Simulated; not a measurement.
**CaCo2As2: further runs on the relaxed cell**

This session takes CaCo2As2 and sets out to compare with the cell as listed and fit an equation of state.

Computed with an electronic-structure code (DFT r2SCAN, scalar-relativistic, plane waves, PAW, unless a step's input says otherwise).

## Step 1: The structure to begin with

The structure is tetragonal, space group I4/mmm (No. 139). The conventional cell has a = 4.005 Å, b = 4.005 Å, c = 10.098 Å, α = 90.00°, β = 90.00°, γ = 90.00°. Ca (site symmetry 4/mmm) is surrounded by 8 As at 3.15 Å and 8 Co at 3.22 Å. Around Co (site symmetry -4m2) lie 4 As at 2.31 Å. As (site symmetry 4mm) is surrounded by 4 Co at 2.31 Å and 1 As at 2.75 Å and 4 Ca at 3.15 Å.

Structure file:

```
CELL_PARAMETERS angstrom
-2.00248 2.00248 5.04899
2.00248 -2.00248 5.04899
2.00248 2.00248 -5.04899
ATOMIC_POSITIONS crystal
Ca 0.00000 0.00000 0.00000
Co 0.75000 0.25000 0.50000
Co 0.25000 0.75000 0.50000
As 0.36377 0.36377 0.00000
As 0.63623 0.63623 0.00000
```

It goes back to an entry of the Materials Project.

It is the result of an earlier relaxation at this level (volume 16.20 Å³/atom; gap on the mesh: none (metal), site moments up to 0.8 μB).

## Step 2: The cell as listed, for comparison

Input file input.yaml:

```yaml
crystal:
  lattice:
    - [-2.0043614094, 2.0043614094, 5.0470084001]
    - [2.0043614094, -2.0043614094, 5.0470084001]
    - [2.0043614094, 2.0043614094, -5.0470084001]
  atoms:
    - { symbol: Ca, position: [0.0, 0.0, 0.0] }
    - { symbol: Co, position: [0.75, 0.25, 0.5], spin: 0.93 }
    - { symbol: Co, position: [0.25, 0.75, 0.5], spin: 0.93 }
    - { symbol: As, position: [0.36348384, 0.36348384, 0.0] }
    - { symbol: As, position: [0.63651616, 0.63651616, 0.0] }
basis:
  ecutwfc: 500
kpoints:
  mp_grid: { grid: [12, 12, 12] }
hamiltonian:
  xc: r2scan
scf:
  occupations: { method: gaussian, width: 0.1 }
output:
  forces: true
  stress: true
  eigenvalues: true
  populations: true
magnetization:
  spin_polarized: true
```

Launch:

```sh
$ dft run input.yaml --threads 2 --pin off --max-ram 5120MiB --backend cpu --events-out ev --progress --plain --runs-dir out
```

Output (excerpt; [...] marks lines left out):

```text
Warning: RAYON_NUM_THREADS=2 ignored (pool sized by the plan → 2); use --threads N
[...]
Pseudopotentials: kind: paw
Pseudopotential: Ca, paw, valence charge 10, recommended cutoff 500 eV (meta_gga), Ca.paw
Pseudopotential: Co, paw, valence charge 17, recommended cutoff 500 eV (meta_gga), Co.paw
Pseudopotential: As, paw, valence charge 15, recommended cutoff 500 eV (meta_gga), As.paw
Functional definition: r2SCAN
[...]
Crystal: 5 atoms, lattice volume = 81.105 Å³
Basis set: ecut = 500 eV, 2091 PW (Γ), FFT grids on a1+a3, a2+a3, a3, exchange–correlation on 120×120×180 points (64 copies of the dense FFT grid, shifted against one another)
[...]
  atom   1  Ca     0.00000000     0.00000000     0.00000000
  atom   2  Co     0.00000000     0.00000000     0.00000000
  atom   3  Co     0.00000000     0.00000000     0.00000000
  atom   4  As    -0.00000000    -0.00000000     0.02843481
  atom   5  As    -0.00000000    -0.00000000    -0.02843481
[...]
--- Stress (GPa, compression-positive) ---
       -0.132383      -0.000000       0.000000
       -0.000000      -0.132383      -0.000000
       -0.000000       0.000000       0.038581
  P = ⅓ Tr σ = -0.0754 GPa (-0.754 kbar)
--- Band table (eV; the first three rows and the last of 326) ---
[...]
--- Löwdin populations: 5 sites ---
  site symbol       q [e]    m [muB]
     0     Ca      8.4136    -0.0120
     1     Co     16.6568     0.8198
     2     Co     16.6568     0.8198
     3     As     15.6708     0.0391
     4     As     15.6708     0.0391
  spilling = 0.012582 (of n_electrons = 74.000000)
```

Run time: 1.8 min. Hardware: 2 threads of Oxide Virtual Turin-like (Zen 5), shared host; peak memory 1.3 GiB.

Per atom:

| atom | moment in the atom's sphere (μB) | Löwdin electrons |
| --- | --- | --- |
| Ca1 | 0.00 | 8.41 |
| Co2 | 0.85 | 16.66 |
| Co3 | 0.85 | 16.66 |
| As4 | 0.00 | 15.67 |
| As5 | 0.00 | 15.67 |

The Löwdin counts miss 0.93 of the 74 electrons, which the atomic orbitals do not span, so they are no charges.

## Step 3: Atoms relaxed in the listed cell

input.yaml, as its differences from that of step 2:

```diff
@@ -26 +26,5 @@
   spin_polarized: true
+relax:
+  adjacent_minimum: "off"
+  f_tol: 0.01
+  max_steps: 40
```

Launch:

```sh
$ dft run input.yaml --threads 2 --pin off --max-ram 5120MiB --backend cpu --events-out ev --progress --plain --runs-dir out
```

Output (excerpt; [...] marks lines left out):

```text
Warning: output.stress: scf.convergence.dr2_threshold = 1e-7 eV (the SCF's general default) is looser than the 5e-10 eV advised for a printed stress (1e-10 eV for each atom of the cell: 5). What an SCF threshold leaves in a stress goes as its square root, and in the free energy as the [...]
Warning: RAYON_NUM_THREADS=2 ignored (pool sized by the plan → 2); use --threads N
[...]
[... 3 set-up lines as earlier in the session ...]
[...]
    - { symbol: Co, position: [0.7500000000000001, 0.24999999999999992, 0.5000000000000001] }
    - { symbol: Co, position: [0.24999999999999992, 0.7500000000000001, 0.5000000000000001] }
    - { symbol: As, position: [0.36362308346655775, 0.36362308346655775, -1.1185122679843323e-35] }
    - { symbol: As, position: [0.6363769165334421, 0.6363769165334421, -1.1185122679843323e-35] }
--- Löwdin populations: 5 sites ---
  site symbol       q [e]    m [muB]
     0     Ca      8.4137    -0.0121
     1     Co     16.6568     0.8205
     2     Co     16.6568     0.8205
     3     As     15.6708     0.0390
     4     As     15.6708     0.0390
  spilling = 0.012583 (of n_electrons = 74.000000)
```

It took 4.3 min on 2 threads of Oxide Virtual Turin-like (Zen 5), shared host; peak memory 1.9 GiB.

The steps of the relaxation:

| step | energy from step 1 (eV/cell) | largest force component (eV/Å) |
| --- | --- | --- |
| 1 | 0.0000 | 0.0285 |
| 2 | -0.0001 | 0.0094 |

Step 1 is the start.

By site:

```
atom  moment in the atom's sphere (μB)  Löwdin electrons
 Ca1                              0.00              8.41
 Co2                              0.85             16.66
 Co3                              0.85             16.66
 As4                              0.00             15.67
 As5                              0.00             15.67
```

The Löwdin counts miss 0.93 of the 74 electrons, which the atomic orbitals do not span, so they are no charges.

(Part 1 of 3 ends here.)
